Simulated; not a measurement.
# The silver atom (doublet): density functionals in def2-SVPD

What do functionals of several rungs give for the silver atom (doublet)?

Method: def2-SVPD, all electrons in the functionals, frozen cores in the correlation of double hybrids and RPA; program: unnamed code, Gaussian basis.

Plan: SPW92, PBE, BLYP, revPBE, r2SCAN, B97M-V, PBE0, B3LYP, r2SCANh, r2SCAN0, BHLYP, CAM-B3LYP, wB97X-V, wB97M-V, HSE06, B2PLYP, PBE-QIDH, RPA-PBE.

## (1) The atom

A free atom, in its lowest state of this spin that the program finds. No spin-orbit coupling is included. Elements past krypton take def2 core potentials.

1 atom, charge 0, spin multiplicity 2.

No dispersion term is added; B97M-V, wB97X-V, wB97M-V hold VV10 nonlocal correlation. B3LYP takes the VWN-RPA correlation. HSE06 is the plane-wave form.

## (2) SPW92 (unrestricted)

File in.yaml:

```yaml
crystal:
  periodic: [false, false, false]
  atoms:
    - {symbol: Ag, position_ang: [0.000000, 0.000000, 0.000000]}
basis:
  gaussian: {orbitals: def2-SVPD}
magnetization: {spin_polarized: true, initial_magnetization: 1}
hamiltonian: {xc: {name: SPW92}}
```

Started as:

```
dft run in.yaml --threads 1 --pin off --events-out ev --progress --plain --max-ram 2393MiB
```

Output:

```text
Functional definition: SPW92
  name "SPW92"
  cite "Dirac, Proc. Camb. Phil. Soc. 26, 376 (1930) doi:10.1017/S0305004100016108"
  cite "Slater, Phys. Rev. 81, 385 (1951) doi:10.1103/PhysRev.81.385"
  cite "Perdew & Wang, Phys. Rev. B 45, 13244 (1992) doi:10.1103/PhysRevB.45.13244"
  exchange = slater_x
  correlation = pw_c
280 factors; their error is unknown
mean field evaluation 1: about -3990.0755 eV, gradient 1.5e1 eV
mean field evaluation 2: about -3988.0933 eV, gradient 2.8e1 eV
mean field evaluation 4: about -3991.0688 eV, gradient 6.0e-2 eV
mean field evaluation 8: about -3991.0621 eV, gradient 2.7e-4 eV
mean field -3991.06211561 eV, -146.6688275096 hartree, gradient 2.1e-5 eV, S^2 0.750931; 0 other end points of the search recorded, 0 dependent functions left out
reference -3991.06214415 eV, -146.6688285584 hartree; 10, 9 occupied and 24, 25 virtual orbitals, 280 factors
Total energy: -3991.06214415 eV, -146.6688285584 hartree
```

Wall time 0.33 s (1 thread of Arm Neoverse V2, shared host).

From the report: ⟨S²⟩ of the determinant 0.751 (pure doublet: 0.75).

## (3) PBE (unrestricted)

Edit in.yaml of step 2 so:

```diff
@@ -7,2 +7,3 @@
 magnetization: {spin_polarized: true, initial_magnetization: 1}
-hamiltonian: {xc: {name: SPW92}}
+hamiltonian: {xc: {name: PBE}}
+output: {orbitals: {seedname: orbitals}}
```

Launched as before.

Output:

```text
Functional definition: PBE
  name "PBE"
  cite "Perdew, Burke & Ernzerhof, Phys. Rev. Lett. 77, 3865 (1996) doi:10.1103/PhysRevLett.77.3865"
  parent pbe
  parameter kappa = 0.804
  parameter beta = 0.06672455060314922
  exchange = pbe_x(kappa = kappa, mu = beta*pi^2/3)
  correlation = pbe_c(beta = beta)
280 factors; their error is unknown
mean field evaluation 1: about -3997.2899 eV, gradient 1.7e1 eV
mean field evaluation 2: about -3994.6800 eV, gradient 3.2e1 eV
mean field evaluation 4: about -3998.6004 eV, gradient 4.4e-2 eV
mean field evaluation 8: about -3998.5937 eV, gradient 3.1e-4 eV
mean field -3998.59368325 eV, -146.9456075154 hartree, gradient 1.9e-5 eV, S^2 0.751230; 0 other end points of the search recorded, 0 dependent functions left out
reference -3998.59371968 eV, -146.9456088541 hartree; 10, 9 occupied and 24, 25 virtual orbitals, 280 factors
Total energy: -3998.59371968 eV, -146.9456088541 hartree
```

Wall time 0.66 s (1 thread of Arm Neoverse V2, shared host).

From the report: ⟨S²⟩ of the determinant 0.751 (pure doublet: 0.75).

## (4) BLYP (unrestricted)

Edit in.yaml of step 3 so:

```diff
@@ -7,3 +7,2 @@
 magnetization: {spin_polarized: true, initial_magnetization: 1}
-hamiltonian: {xc: {name: PBE}}
-output: {orbitals: {seedname: orbitals}}
+hamiltonian: {xc: {name: BLYP}}
```

Launched as before.

Output:

```text
Functional definition: BLYP
  name "BLYP"
  cite "Becke, Phys. Rev. A 38, 3098 (1988) doi:10.1103/PhysRevA.38.3098"
  cite "Lee, Yang & Parr, Phys. Rev. B 37, 785 (1988) doi:10.1103/PhysRevB.37.785"
  parameter beta = 0.0042
  parameter a = 0.04918
  parameter b = 0.132
  parameter c = 0.2533
  parameter d = 0.349
  exchange = b88_x(beta = beta)
  correlation = lyp_c(a = a, b = b, c = c, d = d)
280 factors; their error is unknown
mean field evaluation 1: about -3996.1904 eV, gradient 1.7e1 eV
mean field evaluation 2: about -3993.3615 eV, gradient 3.3e1 eV
mean field evaluation 4: about -3997.4833 eV, gradient 4.2e-2 eV
mean field evaluation 8: about -3997.4765 eV, gradient 2.6e-4 eV
mean field -3997.47650200 eV, -146.9045518617 hartree, gradient 1.6e-5 eV, S^2 0.750661; 0 other end points of the search recorded, 0 dependent functions left out
reference -3997.47671206 eV, -146.9045595810 hartree; 10, 9 occupied and 24, 25 virtual orbitals, 280 factors
Total energy: -3997.47671206 eV, -146.9045595810 hartree
```

Run time: 0.81 s. Hardware: 1 thread of Arm Neoverse V2, shared host.

From the report: ⟨S²⟩ of the determinant 0.751 (pure doublet: 0.75).

## (5) revPBE (unrestricted)

Edit in.yaml of step 4 so:

```diff
@@ -7,2 +7,2 @@
 magnetization: {spin_polarized: true, initial_magnetization: 1}
-hamiltonian: {xc: {name: BLYP}}
+hamiltonian: {xc: {name: revPBE}}
```

The command is unchanged.

Output:

```text
Functional definition: revPBE
  name "revPBE"
  cite "Zhang & Yang, Phys. Rev. Lett. 80, 890 (1998) doi:10.1103/PhysRevLett.80.890"
  cite "Perdew, Burke & Ernzerhof, Phys. Rev. Lett. 77, 3865 (1996) doi:10.1103/PhysRevLett.77.3865"
  parameter kappa = 1.245
  parameter beta = 0.06672455060314922
  exchange = pbe_x(kappa = kappa, mu = beta*pi^2/3)
  correlation = pbe_c(beta = beta)
280 factors; their error is unknown
mean field evaluation 1: about -3998.5830 eV, gradient 1.7e1 eV
mean field evaluation 2: about -3995.8806 eV, gradient 3.3e1 eV
mean field evaluation 4: about -3999.9517 eV, gradient 6.6e-2 eV
mean field evaluation 8: about -3999.9450 eV, gradient 6.0e-4 eV
mean field -3999.94499837 eV, -146.9952674301 hartree, gradient 1.0e-5 eV, S^2 0.751554; 0 other end points of the search recorded, 0 dependent functions left out
reference -3999.94504355 eV, -146.9952690904 hartree; 10, 9 occupied and 24, 25 virtual orbitals, 280 factors
Total energy: -3999.94504355 eV, -146.9952690904 hartree
```

It took 0.63 s on 1 thread of Arm Neoverse V2, shared host.

From the report: ⟨S²⟩ of the determinant 0.752 (pure doublet: 0.75).

## (6) r2SCAN (unrestricted)

Edit in.yaml of step 5 so:

```diff
@@ -7,2 +7,2 @@
 magnetization: {spin_polarized: true, initial_magnetization: 1}
-hamiltonian: {xc: {name: revPBE}}
+hamiltonian: {xc: {name: r2SCAN}}
```

Launched as before.

Output:

```text
Functional definition: r2SCAN
  name "r2SCAN"
  cite "Furness, Kaplan, Ning, Perdew & Sun, J. Phys. Chem. Lett. 11, 8208 (2020) doi:10.1021/acs.jpclett.0c02405"
  cite "Furness, Kaplan, Ning, Perdew & Sun, J. Phys. Chem. Lett. 11, 9248 (2020) doi:10.1021/acs.jpclett.0c03077"
  parent r2scan
  parameter k0 = 0.174
  parameter k1 = 0.065
  parameter a1 = 4.9479
  exchange = r2scan_x(k0 = k0, k1 = k1, a1 = a1)
  correlation = r2scan_c
280 factors; their error is unknown
mean field evaluation 1: about -3998.1629 eV, gradient 1.7e1 eV
mean field evaluation 2: about -3996.3973 eV, gradient 2.9e1 eV
mean field evaluation 4: about -3999.5512 eV, gradient 3.0e-2 eV
mean field evaluation 8: about -3999.5461 eV, gradient 7.2e-4 eV
mean field -3999.54606502 eV, -146.9806068999 hartree, gradient 4.6e-5 eV, S^2 0.752537; 0 other end points of the search recorded, 0 dependent functions left out
reference -3999.54608425 eV, -146.9806076064 hartree; 10, 9 occupied and 24, 25 virtual orbitals, 280 factors
Total energy: -3999.54608425 eV, -146.9806076064 hartree
```

It took 1.6 s on 1 thread of Arm Neoverse V2, shared host.

From the report: ⟨S²⟩ of the determinant 0.753 (pure doublet: 0.75).

## (7) B97M-V (unrestricted)

Edit in.yaml of step 6 so:

```diff
@@ -7,2 +7,2 @@
 magnetization: {spin_polarized: true, initial_magnetization: 1}
-hamiltonian: {xc: {name: r2SCAN}}
+hamiltonian: {xc: {name: B97M-V}}
```

Launched as before.

Output (excerpt; [...] marks lines left out):

```text
Functional definition: B97M-V
  name "B97M-V"
  cite "Mardirossian & Head-Gordon, J. Chem. Phys. 142, 074111 (2015) doi:10.1063/1.4907719"
  cite "Becke, J. Chem. Phys. 107, 8554 (1997) doi:10.1063/1.475007"
  cite "Vydrov & Van Voorhis, J. Chem. Phys. 133, 244103 (2010) doi:10.1063/1.3521275"
  # Of w^i u^j: cxij and so on, Table III.
[...]
  gx(w, u) = cx00 + cx01*u + cx02*u^2 + (cx10 + cx11*u)*w
  gss(w, u) = css00 + css02*u^2 + css10*w + (css32*w^3 + css42*w^4)*u^2
  gos(w, u) = cos00 + cos01*u + cos03*u^3 + cos10*w + cos32*w^3*u^2
[...]
      + integral(e_c_pw_mod_opposite_spin*gos(b97_w_opposite, b97_u_opposite)) + vv10(b, c)
280 factors; their error is unknown
[...]
mean field -3998.05139059 eV, -146.9256786275 hartree, gradient 9.4e-6 eV, S^2 0.751032; 0 other end points of the search recorded, 0 dependent functions left out
reference -3998.05143927 eV, -146.9256804164 hartree; 10, 9 occupied and 24, 25 virtual orbitals, 280 factors
Total energy: -3998.05143927 eV, -146.9256804164 hartree
```

Run time: 2.5 s. Hardware: 1 thread of Arm Neoverse V2, shared host.

From the report: ⟨S²⟩ of the determinant 0.751 (pure doublet: 0.75).

## (8) PBE0 (unrestricted)

Edit in.yaml of step 7 so:

```diff
@@ -7,2 +7,3 @@
 magnetization: {spin_polarized: true, initial_magnetization: 1}
-hamiltonian: {xc: {name: B97M-V}}
+hamiltonian: {xc: {name: PBE0}}
+output: {orbitals: {seedname: orbitals}}
```

The command is unchanged.

Output:

```text
Functional definition: PBE0
  name "PBE0"
  cite "Adamo & Barone, J. Chem. Phys. 110, 6158 (1999) doi:10.1063/1.478522"
  cite "Perdew, Burke & Ernzerhof, Phys. Rev. Lett. 77, 3865 (1996) doi:10.1103/PhysRevLett.77.3865"
  parent pbe
  parameter a = 0.25
  parameter kappa = 0.804
  parameter beta = 0.06672455060314922
  exchange = (1 - a)*pbe_x(kappa = kappa, mu = beta*pi^2/3) + a*exact_x
  correlation = pbe_c(beta = beta)
233 factors; integrals over basis functions are off by at most 2.4e-4 eV
mean field evaluation 1: about -3996.7870 eV, gradient 1.7e1 eV
mean field evaluation 2: about -3995.9269 eV, gradient 2.5e1 eV
mean field evaluation 4: about -3998.1714 eV, gradient 7.3e-1 eV
mean field evaluation 8: about -3998.1783 eV, gradient 1.2e-2 eV
mean field -3998.17828365 eV, -146.9303418617 hartree, gradient 3.5e-5 eV, S^2 0.751241; 0 other end points of the search recorded, 0 dependent functions left out
reference -3998.17831053 eV, -146.9303428493 hartree; 10, 9 occupied and 24, 25 virtual orbitals, 233 factors
Total energy: -3998.17831053 eV, -146.9303428493 hartree
```

Run time: 0.93 s. Hardware: 1 thread of Arm Neoverse V2, shared host.

From the report: ⟨S²⟩ of the determinant 0.751 (pure doublet: 0.75).

## (9) B3LYP (unrestricted)

Edit in.yaml of step 8 so:

```diff
@@ -7,3 +7,2 @@
 magnetization: {spin_polarized: true, initial_magnetization: 1}
-hamiltonian: {xc: {name: PBE0}}
-output: {orbitals: {seedname: orbitals}}
+hamiltonian: {xc: {name: B3LYP}}
```

Same command.

Output (excerpt; [...] marks lines left out):

```text
Functional definition: B3LYP
  name "B3LYP"
  cite "Stephens, Devlin, Chabalowski & Frisch, J. Phys. Chem. 98, 11623 (1994) doi:10.1021/j100096a001"
  cite "Becke, Phys. Rev. A 38, 3098 (1988) doi:10.1103/PhysRevA.38.3098"
  cite "Lee, Yang & Parr, Phys. Rev. B 37, 785 (1988) doi:10.1103/PhysRevB.37.785"
  cite "Vosko, Wilk & Nusair, Can. J. Phys. 58, 1200 (1980) doi:10.1139/p80-159"
[...]
233 factors; integrals over basis functions are off by at most 2.4e-4 eV
[...]
mean field -3999.85110001 eV, -146.9918167290 hartree, gradient 5.5e-5 eV, S^2 0.750615; 0 other end points of the search recorded, 0 dependent functions left out
reference -3999.85125786 eV, -146.9918225297 hartree; 10, 9 occupied and 24, 25 virtual orbitals, 233 factors
Total energy: -3999.85125786 eV, -146.9918225297 hartree
```

Wall time 0.93 s (1 thread of Arm Neoverse V2, shared host).

From the report: ⟨S²⟩ of the determinant 0.751 (pure doublet: 0.75).

## (10) r2SCANh (unrestricted)

Edit in.yaml of step 9 so:

```diff
@@ -7,2 +7,2 @@
 magnetization: {spin_polarized: true, initial_magnetization: 1}
-hamiltonian: {xc: {name: B3LYP}}
+hamiltonian: {xc: {name: r2SCANh}}
```

Launched as before.

Output (excerpt; [...] marks lines left out):

```text
Functional definition: r2SCANh
  name "r2SCANh"
  cite "Bursch, Neugebauer, Ehlert & Grimme, J. Chem. Phys. 156, 134105 (2022) doi:10.1063/5.0086040"
  cite "Furness, Kaplan, Ning, Perdew & Sun, J. Phys. Chem. Lett. 11, 8208 (2020) doi:10.1021/acs.jpclett.0c02405"
  cite "Furness, Kaplan, Ning, Perdew & Sun, J. Phys. Chem. Lett. 11, 9248 (2020) doi:10.1021/acs.jpclett.0c03077"
  parent r2scan
[...]
280 factors; their error is unknown
[...]
mean field -3999.15264412 eV, -146.9661489485 hartree, gradient 5.9e-5 eV, S^2 0.752288; 0 other end points of the search recorded, 0 dependent functions left out
reference -3999.15266130 eV, -146.9661495797 hartree; 10, 9 occupied and 24, 25 virtual orbitals, 280 factors
Total energy: -3999.15266130 eV, -146.9661495797 hartree
```

Run time: 1.6 s. Hardware: 1 thread of Arm Neoverse V2, shared host.

From the report: ⟨S²⟩ of the determinant 0.752 (pure doublet: 0.75).

(Continued in part 2 of 2.)
